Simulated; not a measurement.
**Na: a listed cell, distorted in several ways**

A set of self-consistent runs on Na under moves of single atoms, random distortions, further strains and shifts, distortions that keep the symmetry, other functionals, to map its energy surface near the listed cell.

Program: an electronic-structure code. Level of theory: DFT PBEsol, scalar-relativistic, plane waves, PAW. These are calculated values, not measurements.

## Step 1: The system as given

The structure is tetragonal, space group I4/mmm (No. 139). The conventional cell has a = 3.777 Å, b = 3.777 Å, c = 5.275 Å, α = 90.00°, β = 90.00°, γ = 90.00°. Na (site symmetry 4/mmm) is surrounded by 12 Na at 3.75 to 3.78 Å.

As a file:

```
CELL_PARAMETERS angstrom
-1.88829 1.88829 2.63728
1.88829 -1.88829 2.63728
1.88829 1.88829 -2.63728
ATOMIC_POSITIONS crystal
Na 0.00000 0.00000 0.00000
```

The structure comes from the Materials Project (structure only).

## Step 2: A change within the space group

Against the listed cell: strain xx, yy, zz, yz, xz, xy = -1.3, -1.3, -2.8, +0.0, +0.0, +0.0 %.

File input.yaml:

```yaml
crystal:
  lattice:
    - [-1.8641964858, 1.8641964858, 2.5640658794]
    - [1.8641964858, -1.8641964858, 2.5640658794]
    - [1.8641964858, 1.8641964858, -2.5640658794]
  atoms:
    - { symbol: Na, position: [0.0, 0.0, 0.0] }
basis:
  ecutwfc: 420
kpoints:
  mp_grid: { grid: [16, 16, 16] }
hamiltonian:
  xc: pbesol
scf:
  occupations: { method: gaussian, width: 0.1 }
output:
  forces: true
  stress: true
  eigenvalues: true
```

The program printed (excerpt; [...] marks lines left out):

```text
Warning: RAYON_NUM_THREADS=1 ignored (pool sized by the plan → 1); use --threads N
[...]
Pseudopotentials: kind: paw
Pseudopotential: Na, paw, valence charge 9, recommended cutoff 420 eV (normal), Na.paw
Functional definition: PBEsol
[...]
Crystal: 1 atoms, lattice volume = 35.643 Å³
Basis set: ecut = 420 eV, 693 PW (Γ), exchange–correlation on 50×50×50 points (8 copies of the dense FFT grid, shifted against one another)
Bands: 9, of which v1, the nominal top of the filled ones, is band 5 counted from 1 (4 counted from 0)
Symmetry: 16 space group operations
Space group: I4/mmm (ITA 139), of the structure as read, at distance tolerance 3.3e-5 Å
k-points: 349 of 4096
[...]
SCF iter   1: F=—  HF=-1475.871794 eV  |F-HF|=—  |Δ(HF+E_count)|=         —  Δρ=1.72e-3  dr2=4.61e-4  ethr=1.77e-3  ⟨swp⟩=5.0  Hψ=20126  notcnv=0
[...]
SCF iter   6: F=-1475.871241 eV  HF=-1475.871241 eV  |F-HF|=9.94e-10  |Δ(HF+E_count)|=   4.00e-8  Δρ=2.19e-6  dr2=5.72e-10  ethr=4.59e-10  ⟨swp⟩=3.4  Hψ=12184  notcnv=0
[...]
SCF converged after 6 iterations
Free energy (F): -1475.871241 eV
[...]
E sigma→0 (E₀):  -1475.870181 eV
Entropy (-TS):   -0.002119 eV (-2.119 meV/atom)
Fermi energy:    1.893551 eV
[...]
--- Forces (eV/Å), atoms counted from 1 ---
  atom   1  Na     0.00000000    -0.00000000    -0.00000000
[...]
--- Stress (GPa, compression-positive) ---
        0.135533      -0.000000      -0.000000
       -0.000000       0.135533       0.000000
       -0.000000       0.000000       0.201230
  P = ⅓ Tr σ = 0.1574 GPa (1.574 kbar)
--- Band table (eV; the first three rows and the last of 349) ---
  k-point 0: bands = ["-50.8048", "-22.8706", "-22.8706", "-22.8706", "-1.4708", "13.1753", "13.1753", "13.2741", "14.3426"]
[...]
```

Wall time 8.3 s (1 thread of an Arm CPU, shared host); peak memory 0.37 GiB.

## Step 3: A change within the space group

What differs from the listed cell: strain xx, yy, zz, yz, xz, xy = -4.5, -4.5, -3.0, +0.0, +0.0, +0.0 %.

File input.yaml:

```yaml
crystal:
  lattice:
    - [-1.8036578738, 1.8036578738, 2.5586330894]
    - [1.8036578738, -1.8036578738, 2.5586330894]
    - [1.8036578738, 1.8036578738, -2.5586330894]
  atoms:
    - { symbol: Na, position: [0.0, 0.0, 0.0] }
basis:
  ecutwfc: 420
kpoints:
  mp_grid: { grid: [16, 16, 16] }
hamiltonian:
  xc: pbesol
scf:
  occupations: { method: gaussian, width: 0.1 }
output:
  forces: true
  stress: true
  eigenvalues: true
```

The program printed (excerpt; [...] marks lines left out):

```text
Warning: RAYON_NUM_THREADS=1 ignored (pool sized by the plan → 1); use --threads N
[...]
[... 3 set-up lines as earlier in the session ...]
[...]
Crystal: 1 atoms, lattice volume = 33.295 Å³
Basis set: ecut = 420 eV, 645 PW (Γ), exchange–correlation on 50×50×50 points (8 copies of the dense FFT grid, shifted against one another)
Bands: 9, of which v1, the nominal top of the filled ones, is band 5 counted from 1 (4 counted from 0)
[... 1 set-up line as earlier in the session ...]
Space group: I4/mmm (ITA 139), of the structure as read, at distance tolerance 3.2e-5 Å
k-points: 349 of 4096
[...]
SCF iter   1: F=—  HF=-1475.865174 eV  |F-HF|=—  |Δ(HF+E_count)|=         —  Δρ=1.84e-3  dr2=4.80e-4  ethr=1.77e-3  ⟨swp⟩=5.0  Hψ=20151  notcnv=0
[...]
SCF iter   6: F=-1475.864592 eV  HF=-1475.864592 eV  |F-HF|=3.13e-10  |Δ(HF+E_count)|=   1.96e-8  Δρ=1.28e-6  dr2=1.84e-10  ethr=2.31e-10  ⟨swp⟩=2.9  Hψ=10778  notcnv=0
[...]
SCF converged after 6 iterations
Free energy (F): -1475.864592 eV
[...]
E sigma→0 (E₀):  -1475.863601 eV
Entropy (-TS):   -0.001982 eV (-1.982 meV/atom)
Fermi energy:    2.200954 eV
[...]
--- Forces (eV/Å), atoms counted from 1 ---
  atom   1  Na     0.00000000     0.00000000     0.00000000
[...]
--- Stress (GPa, compression-positive) ---
        0.811335      -0.000000       0.000000
       -0.000000       0.811335       0.000000
        0.000000       0.000000       0.797030
  P = ⅓ Tr σ = 0.8066 GPa (8.066 kbar)
--- Band table (eV; the first three rows and the last of 349) ---
  k-point 0: bands = ["-50.4492", "-22.5115", "-22.5115", "-22.5115", "-1.3087", "13.9312", "13.9428", "13.9428", "15.1295"]
[...]
```

Wall time 7.4 s (1 thread of an Arm CPU, shared host); peak memory 0.36 GiB.

## Step 4: A distortion of lower symmetry

Against the listed cell: strain xx, yy, zz, yz, xz, xy = -3.5, -4.2, -2.1, +5.2, +0.8, +6.0 %.

File input.yaml:

```yaml
crystal:
  lattice:
    - [-1.6883085123, 1.8325574125, 2.6649917577]
    - [1.7313488677, -1.5597575127, 2.5004838388]
    - [1.9149034419, 1.7863524423, -2.4696669284]
  atoms:
    - { symbol: Na, position: [0.0, 0.0, 0.0] }
basis:
  ecutwfc: 420
kpoints:
  mp_grid: { grid: [12, 12, 14] }
hamiltonian:
  xc: pbesol
scf:
  occupations: { method: gaussian, width: 0.1 }
output:
  forces: true
  stress: true
  eigenvalues: true
  populations: true
```

The program printed (excerpt; [...] marks lines left out):

```text
Warning: RAYON_NUM_THREADS=1 ignored (pool sized by the plan → 1); use --threads N
[...]
[... 3 set-up lines as earlier in the session ...]
[...]
Crystal: 1 atoms, lattice volume = 33.850 Å³
Basis set: ecut = 420 eV, 649 PW (Γ), exchange–correlation on 50×48×50 points (8 copies of the dense FFT grid, shifted against one another)
Bands: 9, of which v1, the nominal top of the filled ones, is band 5 counted from 1 (4 counted from 0)
Symmetry: 2 space group operations
Space group: P-1 (ITA 2), of the structure as read, at distance tolerance 3.2e-5 Å
k-points: 1012 of 2016
[...]
SCF iter   1: F=—  HF=-1475.856721 eV  |F-HF|=—  |Δ(HF+E_count)|=         —  Δρ=1.81e-3  dr2=4.82e-4  ethr=1.77e-3  ⟨swp⟩=5.0  Hψ=58509  notcnv=0
[...]
SCF iter   6: F=-1475.856151 eV  HF=-1475.856151 eV  |F-HF|=5.24e-10  |Δ(HF+E_count)|=   3.03e-8  Δρ=1.64e-6  dr2=3.16e-10  ethr=3.61e-10  ⟨swp⟩=3.5  Hψ=35497  notcnv=0
[...]
SCF converged after 6 iterations
Free energy (F): -1475.856151 eV
[...]
E sigma→0 (E₀):  -1475.855004 eV
Entropy (-TS):   -0.002294 eV (-2.294 meV/atom)
Fermi energy:    2.112235 eV
[...]
--- Forces (eV/Å), atoms counted from 1 ---
  atom   1  Na     0.00000000     0.00000000     0.00000000
[...]
--- Stress (GPa, compression-positive) ---
        0.626689      -0.100314       0.069907
       -0.100314       0.525946      -0.702663
        0.069907      -0.702663       0.870677
  P = ⅓ Tr σ = 0.6744 GPa (6.744 kbar)
--- Band table (eV; the first three rows and the last of 1012) ---
  k-point 0: bands = ["-50.5510", "-22.6141", "-22.6131", "-22.6126", "-1.3483", "12.7415", "13.7820", "13.9958", "14.9201"]
[...]
--- Löwdin populations: 1 site ---
  site symbol       q [e]
     0     Na      8.9617
  spilling = 0.004261 (of n_electrons = 9.000000)
```

It took 28 s on 1 thread of an Arm CPU, shared host; peak memory 0.54 GiB.

By site:

```csv
atom,Löwdin electrons
Na1,8.96
```

## Step 5: A distortion that keeps the symmetry

Against the listed cell: strain xx, yy, zz, yz, xz, xy = +1.5, +1.5, +7.5, +0.0, +0.0, +0.0 %.

File input.yaml:

```yaml
crystal:
  lattice:
    - [-1.9169175728, 1.9169175728, 2.8354943953]
    - [1.9169175728, -1.9169175728, 2.8354943953]
    - [1.9169175728, 1.9169175728, -2.8354943953]
  atoms:
    - { symbol: Na, position: [0.0, 0.0, 0.0] }
basis:
  ecutwfc: 420
kpoints:
  mp_grid: { grid: [16, 16, 16] }
hamiltonian:
  xc: pbesol
scf:
  occupations: { method: gaussian, width: 0.1 }
output:
  forces: true
  stress: true
  eigenvalues: true
  populations: true
```

The program printed (excerpt; [...] marks lines left out):

```text
Warning: RAYON_NUM_THREADS=1 ignored (pool sized by the plan → 1); use --threads N
[...]
[... 3 set-up lines as earlier in the session ...]
[...]
Crystal: 1 atoms, lattice volume = 41.677 Å³
Basis set: ecut = 420 eV, 805 PW (Γ), exchange–correlation on 54×54×54 points (8 copies of the dense FFT grid, shifted against one another)
Bands: 9, of which v1, the nominal top of the filled ones, is band 5 counted from 1 (4 counted from 0)
[... 1 set-up line as earlier in the session ...]
Space group: I4/mmm (ITA 139), of the structure as read, at distance tolerance 3.5e-5 Å
k-points: 349 of 4096
[...]
SCF iter   1: F=—  HF=-1475.856106 eV  |F-HF|=—  |Δ(HF+E_count)|=         —  Δρ=1.47e-3  dr2=4.38e-4  ethr=1.77e-3  ⟨swp⟩=4.9  Hψ=20016  notcnv=0
[...]
SCF iter   6: F=-1475.855629 eV  HF=-1475.855629 eV  |F-HF|=9.38e-9  |Δ(HF+E_count)|=   2.00e-7  Δρ=6.15e-6  dr2=5.52e-9  ethr=1.11e-9  ⟨swp⟩=5.2  Hψ=11789  notcnv=0
[...]
SCF converged after 6 iterations
Free energy (F): -1475.855629 eV
[...]
E sigma→0 (E₀):  -1475.854387 eV
Entropy (-TS):   -0.002485 eV (-2.485 meV/atom)
Fermi energy:    1.258393 eV
[...]
--- Forces (eV/Å), atoms counted from 1 ---
  atom   1  Na     0.00000000     0.00000000     0.00000000
[...]
--- Stress (GPa, compression-positive) ---
       -0.786831       0.000000       0.000000
        0.000000      -0.786831      -0.000000
        0.000000       0.000000      -0.936341
  P = ⅓ Tr σ = -0.8367 GPa (-8.367 kbar)
--- Band table (eV; the first three rows and the last of 349) ---
  k-point 0: bands = ["-51.5674", "-23.6380", "-23.6380", "-23.6378", "-1.7850", "11.5519", "11.7046", "11.7046", "12.6724"]
[...]
--- Löwdin populations: 1 site ---
  site symbol       q [e]
     0     Na      8.9607
  spilling = 0.004369 (of n_electrons = 9.000000)
```

It took 13 s on 1 thread of an Arm CPU, shared host; peak memory 0.38 GiB.

Per atom:

| atom | Löwdin electrons |
| --- | --- |
| Na1 | 8.96 |

## Step 6: A change within a subgroup

What differs from the listed cell: strain xx, yy, zz, yz, xz, xy = -5.0, -5.0, +1.0, +0.0, +0.0, +3.8 %.

File input.yaml:

```yaml
crystal:
  lattice:
    - [-1.721687158, 1.721687158, 2.6627791455]
    - [1.721687158, -1.721687158, 2.6627791455]
    - [1.8648196219, 1.8648196219, -2.6627791455]
  atoms:
    - { symbol: Na, position: [0.0, 0.0, 0.0] }
basis:
  ecutwfc: 420
kpoints:
  mp_grid: { grid: [14, 14, 14] }
hamiltonian:
  xc: pbesol
scf:
  occupations: { method: gaussian, width: 0.1 }
output:
  forces: true
  stress: true
  eigenvalues: true
```

The program printed (excerpt; [...] marks lines left out):

```text
Warning: RAYON_NUM_THREADS=1 ignored (pool sized by the plan → 1); use --threads N
[...]
[... 3 set-up lines as earlier in the session ...]
[...]
Crystal: 1 atoms, lattice volume = 34.197 Å³
Basis set: ecut = 420 eV, 649 PW (Γ), exchange–correlation on 50×50×54 points (8 copies of the dense FFT grid, shifted against one another)
Bands: 9, of which v1, the nominal top of the filled ones, is band 5 counted from 1 (4 counted from 0)
Symmetry: 8 space group operations
Space group: Fmmm (ITA 69), of the structure as read, at distance tolerance 3.2e-5 Å
k-points: 428 of 2744
[...]
SCF iter   1: F=—  HF=-1475.868595 eV  |F-HF|=—  |Δ(HF+E_count)|=         —  Δρ=1.79e-3  dr2=4.73e-4  ethr=1.77e-3  ⟨swp⟩=5.0  Hψ=24753  notcnv=0
[...]
SCF iter   6: F=-1475.868024 eV  HF=-1475.868024 eV  |F-HF|=5.21e-10  |Δ(HF+E_count)|=   2.77e-8  Δρ=1.62e-6  dr2=3.04e-10  ethr=3.28e-10  ⟨swp⟩=3.3  Hψ=14459  notcnv=0
[...]
SCF converged after 6 iterations
Free energy (F): -1475.868024 eV
[...]
E sigma→0 (E₀):  -1475.867156 eV
Entropy (-TS):   -0.001735 eV (-1.735 meV/atom)
Fermi energy:    2.072251 eV
[...]
--- Forces (eV/Å), atoms counted from 1 ---
  atom   1  Na     0.00000000     0.00000000     0.00000000
[...]
--- Stress (GPa, compression-positive) ---
        0.578710      -0.053094      -0.000000
       -0.053094       0.578710       0.000000
       -0.000000       0.000000       0.436555
  P = ⅓ Tr σ = 0.5313 GPa (5.313 kbar)
--- Band table (eV; the first three rows and the last of 428) ---
  k-point 0: bands = ["-50.5918", "-22.6555", "-22.6555", "-22.6552", "-1.3740", "13.5844", "13.6238", "13.9026", "14.8799"]
[...]
```

It took 8.9 s on 1 thread of an Arm CPU, shared host; peak memory 0.39 GiB.

(Continued in part 2 of 2.)
